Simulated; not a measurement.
# ZrC: energies, forces and stress near the listed structure

Aim: see how energy, forces, stress and gap of ZrC answer to random distortions, further strains and shifts, distortions that keep the symmetry, other functionals. Nothing is relaxed unless a step says so.

Program: an electronic-structure code. Level of theory: DFT PBE, scalar-relativistic, plane waves, PAW. These are calculated values, not measurements.

**1. Starting point**

It takes space group P6_3/mmc (No. 194, hexagonal). Conventional cell: a = 3.391 Å, b = 3.391 Å, c = 5.290 Å, α = 90.00°, β = 90.00°, γ = 120.00°. Zr (site symmetry -6m2) has 6 C at 2.36 Å as nearest neighbours. C (site symmetry -3m) is surrounded by 6 Zr at 2.36 Å.

Coordinates:

```
Zr C
1.0
     3.39148    0.00000    0.00000
    -1.69574    2.93710    0.00000
     0.00000    0.00000    5.29005
Zr C
2 2
Direct
  0.33333 0.66667 0.25000
  0.66667 0.33333 0.75000
  0.00000 0.00000 0.00000
  0.00000 0.00000 0.50000
```

The structure comes from the Materials Project (structure only).

**2. A distortion that keeps the symmetry**

The change: strain xx, yy, zz, yz, xz, xy = -2.9, -2.9, -4.4, +0.0, +0.0, +0.0 %.

File input.yaml:

```yaml
crystal:
  lattice:
    - [3.2937678404, 0.0, 0.0]
    - [-1.6468839202, 2.852486624, 0.0]
    - [0.0, 0.0, 5.0582957781]
  atoms:
    - { symbol: Zr, position: [0.33333333, 0.66666667, 0.25] }
    - { symbol: Zr, position: [0.66666667, 0.33333333, 0.75] }
    - { symbol: C, position: [0.0, 0.0, 0.0] }
    - { symbol: C, position: [0.0, 0.0, 0.5] }
basis:
  ecutwfc: 420
kpoints:
  mp_grid: { grid: [15, 15, 8] }
hamiltonian:
  xc: pbe
scf:
  occupations: { method: gaussian, width: 0.1 }
output:
  forces: true
  stress: true
  eigenvalues: true
  populations: true
```

Started as:

```console
$ dft run input.yaml --threads 1 --pin off --max-ram 1331MiB --backend cpu --events-out ev --progress --plain --runs-dir out
```

Standard output (excerpt; [...] marks lines left out):

```text
Warning: RAYON_NUM_THREADS=1 ignored (pool sized by the plan → 1); use --threads N
[...]
Pseudopotentials: kind: paw
Pseudopotential: Zr, paw, valence charge 12, recommended cutoff 420 eV (normal), Zr.paw
Pseudopotential: C, paw, valence charge 4, recommended cutoff 420 eV (normal), C.paw
Functional definition: PBE
[...]
Crystal: 4 atoms, lattice volume = 47.525 Å³
Basis set: ecut = 420 eV, 953 PW (Γ), exchange–correlation on 48×48×72 points (8 copies of the dense FFT grid, shifted against one another)
Bands: 20, of which v1, the nominal top of the filled ones, is band 16 counted from 1 (15 counted from 0)
Symmetry: 24 space group operations
Space group: P63/mmc (ITA 194), of the structure as read, at distance tolerance 3.6e-5 Å
k-points: 135 of 1800
[...]
SCF iter   1: F=—  HF=-8871.995220 eV  |F-HF|=—  |Δ(HF+E_count)|=         —  Δρ=8.18e-3  dr2=2.19e-2  ethr=1.77e-3  ⟨swp⟩=4.8  Hψ=11469  notcnv=0
[...]
SCF iter   6: F=-8871.991864 eV  HF=-8871.991864 eV  |F-HF|=3.47e-9  |Δ(HF+E_count)|=   7.37e-8  Δρ=4.98e-6  dr2=6.95e-9  ethr=3.13e-10  ⟨swp⟩=4.6  Hψ=9389  notcnv=0
[...]
SCF converged after 6 iterations
Free energy (F): -8871.991864 eV
[...]
E sigma→0 (E₀):  -8871.990816 eV
Entropy (-TS):   -0.002094 eV (-0.524 meV/atom)
Fermi energy:    16.866026 eV
[...]
--- Forces (eV/Å), atoms counted from 1 ---
  atom   1  Zr    -0.00000000    -0.00000000     0.00000000
  atom   2  Zr     0.00000000     0.00000000     0.00000000
  atom   3  C     -0.00000000     0.00000000    -0.00000000
  atom   4  C     -0.00000000     0.00000000     0.00000000
[...]
--- Stress (GPa, compression-positive) ---
       23.284726       0.000000      -0.000000
        0.000000      23.284726       0.000000
       -0.000000       0.000000      26.682884
  P = ⅓ Tr σ = 24.4174 GPa (244.174 kbar)
--- Band table (eV; the first three rows and the last of 135) ---
  k-point 0: bands = ["-31.2687", "-31.0801", "-10.1040", "-9.1001", "-9.1001", "-8.9581", "-8.9581", "-8.8200", "4.5219", "8.8933", "10.3472", "13.5340", "13.5340", "15.4199", "15.4199", "17.7951", "18.0478", "18.0478", "18.4235", "18.4235"]
[...]
--- Löwdin populations: 4 sites ---
  site symbol       q [e]
     0     Zr     11.3492
     1     Zr     11.3492
     2      C      4.6044
     3      C      4.6044
  spilling = 0.002900 (of n_electrons = 32.000000)
```

Run time: 17 s. Hardware: 1 thread of an x86-64 CPU, shared host; peak memory 0.41 GiB.

Site by site:

```csv
atom,Löwdin electrons
Zr1,11.35
Zr2,11.35
C3,4.60
C4,4.60
```

**3. Random moves and strain, cell strained**

The change: strain xx, yy, zz, yz, xz, xy = +2.1, -1.3, -3.4, -0.4, +0.7, +0.5 %; atoms moved by 0.25 Å root mean square, at most 0.32 Å.

File input.yaml:

```yaml
crystal:
  lattice:
    - [3.4642234378, 0.0164486599, 0.0248256063]
    - [-1.7178667616, 2.8898461575, -0.0248367556]
    - [0.038723188, -0.0223769242, 5.1111434075]
  atoms:
    - { symbol: Zr, position: [0.4161998518, 0.7575827372, 0.2294198659] }
    - { symbol: Zr, position: [0.6664519151, 0.3300614002, 0.7351665002] }
    - { symbol: C, position: [-0.0696669783, -0.022729868, -0.0099034925] }
    - { symbol: C, position: [-0.0129847886, -0.0649142695, 0.545315236] }
basis:
  ecutwfc: 420
kpoints:
  mp_grid: { grid: [12, 12, 8] }
hamiltonian:
  xc: pbe
scf:
  occupations: { method: gaussian, width: 0.1 }
output:
  forces: true
  stress: true
  eigenvalues: true
  populations: true
```

Started as:

```console
$ dft run input.yaml --threads 1 --pin off --max-ram 1331MiB --backend cpu --events-out ev --progress --plain --runs-dir out
```

Standard output (excerpt; [...] marks lines left out):

```text
Warning: RAYON_NUM_THREADS=1 ignored (pool sized by the plan → 1); use --threads N
[...]
Pseudopotentials: kind: paw
Pseudopotential: Zr, paw, valence charge 12, recommended cutoff 420 eV (normal), Zr.paw
Pseudopotential: C, paw, valence charge 4, recommended cutoff 420 eV (normal), C.paw
Functional definition: PBE
[...]
Crystal: 4 atoms, lattice volume = 51.309 Å³
Basis set: ecut = 420 eV, 999 PW (Γ), exchange–correlation on 48×48×72 points (8 copies of the dense FFT grid, shifted against one another)
Bands: 20, of which v1, the nominal top of the filled ones, is band 16 counted from 1 (15 counted from 0)
Symmetry: 1 space group operations
Space group: P1 (ITA 1), of the structure as read, at distance tolerance 3.7e-5 Å
k-points: 580 of 1152 (time reversal used)
[...]
SCF iter   1: F=—  HF=-8870.147216 eV  |F-HF|=—  |Δ(HF+E_count)|=         —  Δρ=7.74e-3  dr2=2.66e-2  ethr=1.77e-3  ⟨swp⟩=4.4  Hψ=48690  notcnv=0
[...]
Entropy (-TS):   -0.003310 eV (-0.828 meV/atom)
Fermi energy:    15.418089 eV
[...]
--- Forces (eV/Å), atoms counted from 1 ---
  atom   1  Zr    -3.29661691    -4.15325757     2.14775660
  atom   2  Zr    -1.10634620    -2.45508282     0.81916442
  atom   3  C      4.09594510     2.99507226    -0.54577183
  atom   4  C      0.30697487     3.61328049    -2.42115539
[...]
--- Stress (GPa, compression-positive) ---
        7.281108       0.337059      -9.148813
        0.337059      21.969917      -9.820880
       -9.148814      -9.820880      27.860695
  P = ⅓ Tr σ = 19.0372 GPa (190.372 kbar)
--- Band table (eV; the first three rows and the last of 580) ---
  k-point 0: bands = ["-32.9733", "-32.4661", "-11.6181", "-10.9048", "-10.8688", "-10.5153", "-10.4024", "-10.3625", "3.3531", "7.4708", "9.4034", "12.0166", "12.3159", "13.2122", "13.7087", "15.1824", "16.3970", "16.7280", "17.5588", "17.6896"]
[...]
--- Löwdin populations: 4 sites ---
  site symbol       q [e]
     0     Zr     11.3246
     1     Zr     11.3748
     2      C      4.5941
     3      C      4.6060
  spilling = 0.003140 (of n_electrons = 32.000000)
```

Wall time 2.1 min (1 thread of an x86-64 CPU, shared host); peak memory 0.83 GiB.

Site by site:

```csv
atom,Löwdin electrons
Zr1,11.32
Zr2,11.37
C3,4.59
C4,4.61
```

**4. A distortion that keeps the symmetry**

What differs from the listed cell: strain xx, yy, zz, yz, xz, xy = +2.6, +2.6, -6.4, +0.0, +0.0, +0.0 %.

File input.yaml:

```yaml
crystal:
  lattice:
    - [3.4795529106, 0.0, 0.0]
    - [-1.7397764553, 3.0133812144, 0.0]
    - [0.0, 0.0, 4.9513309064]
  atoms:
    - { symbol: Zr, position: [0.33333333, 0.66666667, 0.25] }
    - { symbol: Zr, position: [0.66666667, 0.33333333, 0.75] }
    - { symbol: C, position: [0.0, 0.0, 0.0] }
    - { symbol: C, position: [0.0, 0.0, 0.5] }
basis:
  ecutwfc: 420
kpoints:
  mp_grid: { grid: [15, 15, 8] }
hamiltonian:
  xc: pbe
scf:
  occupations: { method: gaussian, width: 0.1 }
output:
  forces: true
  stress: true
  eigenvalues: true
```

Started as:

```console
$ dft run input.yaml --threads 1 --pin off --max-ram 1331MiB --backend cpu --events-out ev --progress --plain --runs-dir out
```

Standard output (excerpt; [...] marks lines left out):

```text
Warning: RAYON_NUM_THREADS=1 ignored (pool sized by the plan → 1); use --threads N
[...]
Pseudopotentials: kind: paw
Pseudopotential: Zr, paw, valence charge 12, recommended cutoff 420 eV (normal), Zr.paw
Pseudopotential: C, paw, valence charge 4, recommended cutoff 420 eV (normal), C.paw
Functional definition: PBE
[...]
Crystal: 4 atoms, lattice volume = 51.916 Å³
Basis set: ecut = 420 eV, 1031 PW (Γ), exchange–correlation on 48×48×72 points (8 copies of the dense FFT grid, shifted against one another)
Bands: 20, of which v1, the nominal top of the filled ones, is band 16 counted from 1 (15 counted from 0)
Symmetry: 24 space group operations
Space group: P63/mmc (ITA 194), of the structure as read, at distance tolerance 3.7e-5 Å
k-points: 135 of 1800
[...]
SCF iter   1: F=—  HF=-8872.130434 eV  |F-HF|=—  |Δ(HF+E_count)|=         —  Δρ=4.60e-3  dr2=5.07e-3  ethr=1.77e-3  ⟨swp⟩=4.2  Hψ=10835  notcnv=0
[...]
SCF converged after 6 iterations
Free energy (F): -8872.130972 eV
[...]
E sigma→0 (E₀):  -8872.129531 eV
Entropy (-TS):   -0.002883 eV (-0.721 meV/atom)
Fermi energy:    15.453213 eV
[...]
--- Forces (eV/Å), atoms counted from 1 ---
  atom   1  Zr    -0.00000000     0.00000000     0.00000000
  atom   2  Zr    -0.00000000    -0.00000000     0.00000000
  atom   3  C     -0.00000000     0.00000000    -0.00000000
  atom   4  C      0.00000000     0.00000000     0.00000000
[...]
--- Stress (GPa, compression-positive) ---
       -5.644687       0.000000       0.000000
       -0.000000      -5.644687       0.000000
        0.000000       0.000000      11.785985
  P = ⅓ Tr σ = 0.1655 GPa (1.655 kbar)
--- Band table (eV; the first three rows and the last of 135) ---
  k-point 0: bands = ["-33.1143", "-32.9514", "-11.7342", "-11.0403", "-11.0403", "-10.8783", "-10.8783", "-10.6968", "3.1621", "7.4704", "9.1377", "11.8884", "11.8884", "13.9254", "13.9254", "16.3812", "16.3978", "16.3978", "16.4611", "16.4611"]
[...]
```

Run time: 14 s. Hardware: 1 thread of an x86-64 CPU, shared host; peak memory 0.43 GiB.

(Continued in part 2 of 2.)
